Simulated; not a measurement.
# C₂H₆ClGa: a spread of methods and bases, part 2 of 2

Gaussian basis; the settings change from run to run.

**7. B2GP-PLYP/def2-mTZVP**

Options: a point charge of -1.00 e beside it.

in.yaml reads:

```yaml
crystal:
  periodic: [false, false, false]
  atoms:
    - {symbol: C, position_ang: [-0.537034, 1.464885, -0.882027]}
    - {symbol: Ga, position_ang: [-0.407259, -0.328756, -0.111441]}
    - {symbol: C, position_ang: [0.982549, -1.137456, 1.003119]}
    - {symbol: Cl, position_ang: [-2.076636, -1.638137, -0.573412]}
    - {symbol: H, position_ang: [-1.476501, 1.587636, -1.419666]}
    - {symbol: H, position_ang: [-0.472395, 2.222329, -0.097183]}
    - {symbol: H, position_ang: [0.292066, 1.638425, -1.572624]}
    - {symbol: H, position_ang: [0.714252, -2.157294, 1.276355]}
    - {symbol: H, position_ang: [1.934621, -1.152231, 0.466745]}
    - {symbol: H, position_ang: [1.129436, -0.550702, 1.913131]}
basis:
  gaussian: {orbitals: def2-mTZVP, point_charges: [{charge: -1.00, position_ang: [5.003, 0.304, 0.628]}]}
hamiltonian: {xc: {name: B2GP-PLYP}}
output: {forces: true}
```

Command:

```sh
dft run in.yaml --threads 2 --pin off --events-out ev --progress --plain --max-ram 32768MiB --backend cpu
```

Log, shortened:

```text
Functional definition: B2GP-PLYP
  name "B2GP-PLYP"
  cite "Karton, Tarnopolsky, Lamère, Schatz & Martin, J. Phys. Chem. A 112, 12868 (2008) doi:10.1021/jp801805p"
  cite "Becke, Phys. Rev. A 38, 3098 (1988) doi:10.1103/PhysRevA.38.3098"
  cite "Lee, Yang & Parr, Phys. Rev. B 37, 785 (1988) doi:10.1103/PhysRevB.37.785"
[...]
1082 factors; integrals over basis functions are off by at most 1.0e-3 eV
[...]
mean field -67045.85931770 eV, -2463.8898846100 hartree, gradient 3.9e-6 eV, S^2 0.000000; 0 other end points of the search recorded, 0 dependent functions left out
16 core orbitals not correlated: weight in the atoms' cores, before any rotation towards them, 1.000 or more for the frozen orbitals, at most 0.000 for the correlated occupied ones
reference -67045.85945390 eV, -2463.8898896152 hartree; 17, 17 occupied and 81, 81 virtual orbitals, 1082 factors
[...]
Atom 0 at    -0.537034     1.464885    -0.882027 Å, force    -0.156002     0.167442    -0.146456 eV/Å
Atom 1 at    -0.407259    -0.328756    -0.111441 Å, force     0.750949     0.173411     0.261726 eV/Å
Atom 2 at     0.982549    -1.137456     1.003119 Å, force    -0.066030    -0.113169     0.002983 eV/Å
Atom 3 at    -2.076636    -1.638137    -0.573412 Å, force    -0.486149    -0.285336    -0.156984 eV/Å
Atom 4 at    -1.476501     1.587636    -1.419666 Å, force     0.082616     0.064074     0.029267 eV/Å
Atom 5 at    -0.472395     2.222329    -0.097183 Å, force     0.014705    -0.085013    -0.103906 eV/Å
Atom 6 at     0.292066     1.638425    -1.572624 Å, force    -0.082556    -0.028300     0.124302 eV/Å
Atom 7 at     0.714252    -2.157294     1.276355 Å, force     0.014110     0.087347     0.000775 eV/Å
Atom 8 at     1.934621    -1.152231     0.466745 Å, force    -0.024294     0.124658     0.173633 eV/Å
Atom 9 at     1.129436    -0.550702     1.913131 Å, force     0.083626    -0.077599    -0.157368 eV/Å
Dipole moment:     0.764947     0.401049     0.177941 e Å
```

It took 7.5 s on 2 threads of AMD EPYC 7R13, shared host.

Largest force 0.814 eV/Å, dipole 4.24 D.

**8. wB97X-V/def2-SVP**

Options: finite nuclei, high accuracy.

Edit in.yaml of step 7 so:

```diff
@@ -14,4 +14,5 @@
 basis:
-  gaussian: {orbitals: def2-mTZVP, point_charges: [{charge: -1.00, position_ang: [5.003, 0.304, 0.628]}]}
-hamiltonian: {xc: {name: B2GP-PLYP}}
+  gaussian: {orbitals: def2-SVP, nuclear_model: gaussian}
+hamiltonian: {xc: {name: wB97X-V}}
+accuracy: high
 output: {forces: true}
```

Same command.

Log, shortened:

```text
Functional definition: wB97X-V
  name "wB97X-V"
  cite "Mardirossian & Head-Gordon, Phys. Chem. Chem. Phys. 16, 9904 (2014) doi:10.1039/C3CP54374A"
  cite "Becke, J. Chem. Phys. 107, 8554 (1997) doi:10.1063/1.475007"
  cite "Vydrov & Van Voorhis, J. Chem. Phys. 133, 244103 (2010) doi:10.1063/1.3521275"
[...]
      + integral(e_c_pw_opposite_spin*poly(b97_u_opposite, cos0, cos1)) + vv10(b, c)
2405 factors; integrals over basis functions are off by at most 1.1e-8 eV
432 factors; integrals over basis functions are off by at most 2.2e-9 eV
[...]
mean field -67054.89966199 eV, -2464.2221111347 hartree, gradient 4.2e-8 eV, S^2 0.000000; 0 other end points of the search recorded, 0 dependent functions left out
[...]
reference -67054.89966181 eV, -2464.2221111279 hartree; 33, 33 occupied and 75, 75 virtual orbitals, 2405 factors
Total energy: -67054.89966181 eV, -2464.2221111279 hartree
Atom 0 at    -0.537034     1.464885    -0.882027 Å, force     0.053464    -0.378790     0.180910 eV/Å
Atom 1 at    -0.407259    -0.328756    -0.111441 Å, force    -0.007299    -0.006858    -0.003597 eV/Å
Atom 2 at     0.982549    -1.137456     1.003119 Å, force    -0.284912     0.200918    -0.239933 eV/Å
Atom 3 at    -2.076636    -1.638137    -0.573412 Å, force    -0.010590    -0.008568    -0.003281 eV/Å
Atom 4 at    -1.476501     1.587636    -1.419666 Å, force    -0.322432     0.059968    -0.191582 eV/Å
Atom 5 at    -0.472395     2.222329    -0.097183 Å, force     0.014422     0.259214     0.249602 eV/Å
Atom 6 at     0.292066     1.638425    -1.572624 Å, force     0.264375     0.065792    -0.234172 eV/Å
Atom 7 at     0.714252    -2.157294     1.276355 Å, force    -0.077693    -0.356860     0.104588 eV/Å
Atom 8 at     1.934621    -1.152231     0.466745 Å, force     0.316951    -0.016205    -0.168732 eV/Å
Atom 9 at     1.129436    -0.550702     1.913131 Å, force     0.053715     0.181390     0.306199 eV/Å
Dipole moment:     0.445871     0.348764     0.122046 e Å
```

Wall time 31 s (2 threads of AMD EPYC 7R13, shared host); peak memory 0.74 GiB.

Largest force 0.423 eV/Å, dipole 2.78 D.

**9. revPBE/def2-TZVP**

Set apart from the defaults: charge +1, multiplicity 2, atoms shaken by 0.08 Å.

in.yaml reads:

```yaml
crystal:
  periodic: [false, false, false]
  atoms:
    - {symbol: C, position_ang: [-0.433127, 1.559032, -0.925506]}
    - {symbol: Ga, position_ang: [-0.355264, -0.448632, -0.166500]}
    - {symbol: C, position_ang: [1.068324, -1.099664, 0.967955]}
    - {symbol: Cl, position_ang: [-2.009423, -1.632205, -0.498187]}
    - {symbol: H, position_ang: [-1.487790, 1.641289, -1.524173]}
    - {symbol: H, position_ang: [-0.567265, 2.273485, -0.166768]}
    - {symbol: H, position_ang: [0.285215, 1.645494, -1.733024]}
    - {symbol: H, position_ang: [0.548750, -2.221291, 1.299994]}
    - {symbol: H, position_ang: [1.928849, -1.217021, 0.339002]}
    - {symbol: H, position_ang: [1.215296, -0.502223, 1.970988]}
basis:
  gaussian: {orbitals: def2-TZVP}
total_charge: 1
magnetization: {spin_polarized: true, initial_magnetization: 1}
hamiltonian: {xc: {name: revPBE}}
```

Launched as before.

Log:

```text
Functional definition: revPBE
  name "revPBE"
  cite "Zhang & Yang, Phys. Rev. Lett. 80, 890 (1998) doi:10.1103/PhysRevLett.80.890"
  cite "Perdew, Burke & Ernzerhof, Phys. Rev. Lett. 77, 3865 (1996) doi:10.1103/PhysRevLett.77.3865"
  parameter kappa = 1.245
  parameter beta = 0.06672455060314922
  exchange = pbe_x(kappa = kappa, mu = beta*pi^2/3)
  correlation = pbe_c(beta = beta)
1248 factors; their error is unknown
mean field evaluation 1: about -67030.2010 eV, gradient 7.7e1 eV
mean field evaluation 2: about -66940.3606 eV, gradient 1.3e2 eV
mean field evaluation 4: about -67053.7641 eV, gradient 2.9e1 eV
mean field evaluation 8: about -67058.8101 eV, gradient 1.2e0 eV
mean field evaluation 16: about -67058.7763 eV, gradient 6.5e-3 eV
mean field evaluation 32: about -67057.6531 eV, gradient 2.6e0 eV
mean field -67058.77632114 eV, -2464.3645757306 hartree, gradient 1.8e-5 eV, S^2 0.755189; 3 other end points of the search recorded, 0 dependent functions left out
reference -67058.77637271 eV, -2464.3645776259 hartree; 33, 32 occupied and 150, 151 virtual orbitals, 1248 factors
Total energy: -67058.77637271 eV, -2464.3645776259 hartree
```

It took 7 s on 2 threads of AMD EPYC 7R13, shared host.

⟨S²⟩ 0.755.

**10. r2SCAN50/pcseg-2**

Set apart from the defaults: atoms shaken by 0.15 Å, D3(BJ) dispersion, the search for lower states set to light.

in.yaml reads:

```yaml
crystal:
  periodic: [false, false, false]
  atoms:
    - {symbol: C, position_ang: [-0.416057, 1.621343, -0.978193]}
    - {symbol: Ga, position_ang: [-0.670363, -0.308142, -0.026240]}
    - {symbol: C, position_ang: [1.029508, -0.979735, 0.959769]}
    - {symbol: Cl, position_ang: [-2.047273, -1.702538, -0.734548]}
    - {symbol: H, position_ang: [-1.637468, 1.804309, -1.288791]}
    - {symbol: H, position_ang: [-0.768715, 2.471196, 0.035097]}
    - {symbol: H, position_ang: [0.066538, 1.734603, -1.596299]}
    - {symbol: H, position_ang: [0.792355, -2.288510, 1.231932]}
    - {symbol: H, position_ang: [1.951760, -1.222749, 0.514157]}
    - {symbol: H, position_ang: [1.104427, -0.224656, 1.912870]}
basis:
  gaussian: {orbitals: pcseg-2}
hamiltonian: {xc: {name: r2SCAN50}, dispersion: d3bj}
scf: {lower_state_search: light}
output: {forces: true}
```

Same command.

Log, shortened:

```text
Warning: the engine holds no damping parameters fitted to this dispersion correction and functional, so the run takes those fitted to r2scan50 beside the three-body term, which d3bj leaves out (hamiltonian.dispersion, under Limitations)
Functional definition: r2SCAN50
  name "r2SCAN50"
  cite "Bursch, Neugebauer, Ehlert & Grimme, J. Chem. Phys. 156, 134105 (2022) doi:10.1063/5.0086040"
  cite "Furness, Kaplan, Ning, Perdew & Sun, J. Phys. Chem. Lett. 11, 8208 (2020) doi:10.1021/acs.jpclett.0c02405"
  cite "Furness, Kaplan, Ning, Perdew & Sun, J. Phys. Chem. Lett. 11, 9248 (2020) doi:10.1021/acs.jpclett.0c03077"
  parent r2scan
[...]
1441 factors; their error is unknown
[...]
mean field -67065.45320576 eV, -2464.6099467148 hartree, gradient 4.7e-5 eV, S^2 0.000000; 0 other end points of the search recorded, 0 dependent functions left out
[...]
reference -67065.45321589 eV, -2464.6099470869 hartree; 33, 33 occupied and 188, 188 virtual orbitals, 1441 factors
Total energy: -67065.52730238 eV, -2464.6126697154 hartree
Atom 0 at    -0.416057     1.621343    -0.978193 Å, force   -23.589608    -2.951173    24.111298 eV/Å
Atom 1 at    -0.670363    -0.308142    -0.026240 Å, force     3.769818     1.721105    -1.283234 eV/Å
Atom 2 at     1.029508    -0.979735     0.959769 Å, force    -3.290549    -2.336698     3.189252 eV/Å
Atom 3 at    -2.047273    -1.702538    -0.734548 Å, force    -0.733311    -0.331015     0.012533 eV/Å
Atom 4 at    -1.637468     1.804309    -1.288791 Å, force     3.652066    -0.891006    -0.114885 eV/Å
Atom 5 at    -0.768715     2.471196     0.035097 Å, force     2.682730    -2.342039    -3.406302 eV/Å
Atom 6 at     0.066538     1.734603    -1.596299 Å, force    16.097769     4.373924   -19.309599 eV/Å
Atom 7 at     0.792355    -2.288510     1.231932 Å, force     0.262093     4.421342     0.049646 eV/Å
Atom 8 at     1.951760    -1.222749     0.514157 Å, force     0.955952     0.982530    -0.977720 eV/Å
Atom 9 at     1.104427    -0.224656     1.912870 Å, force     0.193040    -2.646968    -2.270989 eV/Å
Dipole moment:     0.064603     0.241750     0.218502 e Å
```

It took 8.5 s on 2 threads of AMD EPYC 7R13, shared host; peak memory 0.66 GiB.

Largest force 33.861 eV/Å, dipole 1.60 D.

**11. The runs in one table**

```tsv
level	charge	multiplicity	geometry	functions	energy (eV)	time
PBE0/def2-TZVPP	0	1	shaken	236	-67061.843	11 s
BLYP/def2-mTZVPP	0	1	relaxed, point charge	131	-67076.072	8 s
wB97M-V/def2-TZVPP	0	1	shaken	236	-67070.825	16 s
revPBE/x2c-TZVPPall	0	1	shaken	236	-67626.597	4.4 s
B97/6-31G	0	3	relaxed	72	-67054.182	8.6 s
B2GP-PLYP/def2-mTZVP	0	1	relaxed, point charge	114	-67052.738	7.5 s
wB97X-V/def2-SVP	0	1	relaxed	108	-67054.900	31 s
revPBE/def2-TZVP	1	2	shaken	183	-67058.776	7 s
r2SCAN50/pcseg-2	0	1	shaken	221	-67065.527	8.5 s
```

**12. Summary of results**

What follows sums up all 2 parts.

| quantity | value |
| --- | --- |
| runs | 9 |
| quickest | revPBE/x2c-TZVPPall, 4.4 s |
| slowest | wB97X-V/def2-SVP, 31 s |

What this shows: The runs differ in state or geometry as well as level, so their energies can't be set against each other. Run time spans a factor of 7, from revPBE/x2c-TZVPPall to wB97X-V/def2-SVP. The jobs differ in tasks and options as well as level. At the PBE0-D4/def2-TZVP geometry and in the same state, runs without warnings or point charges leave forces up to 0.42 eV/Å (wB97X-V/def2-SVP), against 33.9 eV/Å where the atoms were moved.
